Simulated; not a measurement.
# GaAs: the cost of one run

Program: an electronic-structure code. Level of theory: DFT PBE, scalar-relativistic, plane waves, PAW. These are calculated values, not measurements.

2 further runs of the same task are left out: 1 that didn't finish, 1 set aside as unsound or not needed. Runs told in other sessions of the task aren't counted.

## Step 1: Starting point

The structure is cubic, space group F-43m (No. 216). The conventional cell has a = 5.746 Å, b = 5.746 Å, c = 5.746 Å, α = 90.00°, β = 90.00°, γ = 90.00°. Ga (site symmetry -43m) is surrounded by 4 As at 2.49 Å. As (site symmetry -43m) has 4 Ga at 2.49 Å in its first shell of neighbours.

Structure file:

```cif
data_structure
_symmetry_space_group_name_H-M 'F-43m'
_symmetry_Int_Tables_number 216
_cell_length_a 5.7459
_cell_length_b 5.7459
_cell_length_c 5.7459
_cell_angle_alpha 90.000
_cell_angle_beta 90.000
_cell_angle_gamma 90.000
_cell_volume 189.70
loop_
_atom_site_label
_atom_site_type_symbol
_atom_site_symmetry_multiplicity
_atom_site_Wyckoff_symbol
_atom_site_fract_x
_atom_site_fract_y
_atom_site_fract_z
_atom_site_occupancy
Ga1 Ga 4 a 0.00000 0.00000 0.00000 1
As1 As 4 c 0.25000 0.25000 0.25000 1
```

This cell was relaxed beforehand with the same method: volume 23.71 Å³/atom, gap on the mesh 0.16 eV.

## Step 2: The scan

Rigid slide and opening across a plane, one cut a cell; the plane is (1 −1 1) of the conventional cell, and the faces at the cut hold As and Ga.

- slide along 0 a1 + a2 (4.063 Å): 6 values from 0.000 to 0.833, periodic
- opening across the cut: 5 values from −0.25 to 2.20 Å

Nothing else is relaxed (rigid halves). Energies count from the perfect crystal. Points are written as (first, second).

## Step 3: The run at (0.333, −0.25 Å)

Contents of input.yaml:

```yaml
crystal:
  lattice:
    - [2.8729471805, -2.8729471805, 0.0]
    - [2.8729471805, 0.0, -2.8729471805]
    - [6.559205854, 5.6015567938, 4.6439077336]
  atoms:
    - { symbol: Ga, position: [1.0, -0.2707000175, 0.8121000524] }
    - { symbol: Ga, position: [0.3333333333, 0.1766074717, 0.470177585] }
    - { symbol: Ga, position: [0.6666666667, 0.6239149608, 0.1282551175] }
    - { symbol: As, position: [0.6666666667, 0.3674731103, 0.8975806692] }
    - { symbol: As, position: [1.0, 0.8147805994, 0.5556582018] }
    - { symbol: As, position: [0.3333333333, 0.2620880885, 0.2137357344] }
basis:
  ecutwfc: 420
kpoints:
  mp_grid: { grid: [9, 9, 4] }
hamiltonian:
  xc: pbe
  pseudopotentials: { kind: paw, paw: { folder: soft_1 } }
scf:
  occupations: { method: gaussian, width: 0.03 }
output:
  forces: true
  stress: true
  eigenvalues: true
```

Started as:

```console
$ dft run input.yaml --threads 2 --pin off --max-ram 4096MiB --backend cpu --events-out ev --progress --plain --runs-dir out
```

What time and memory should one allow on 2 threads of Arm Neoverse N1, shared host?

About 2.1 min, with a peak of 0.95 GiB.
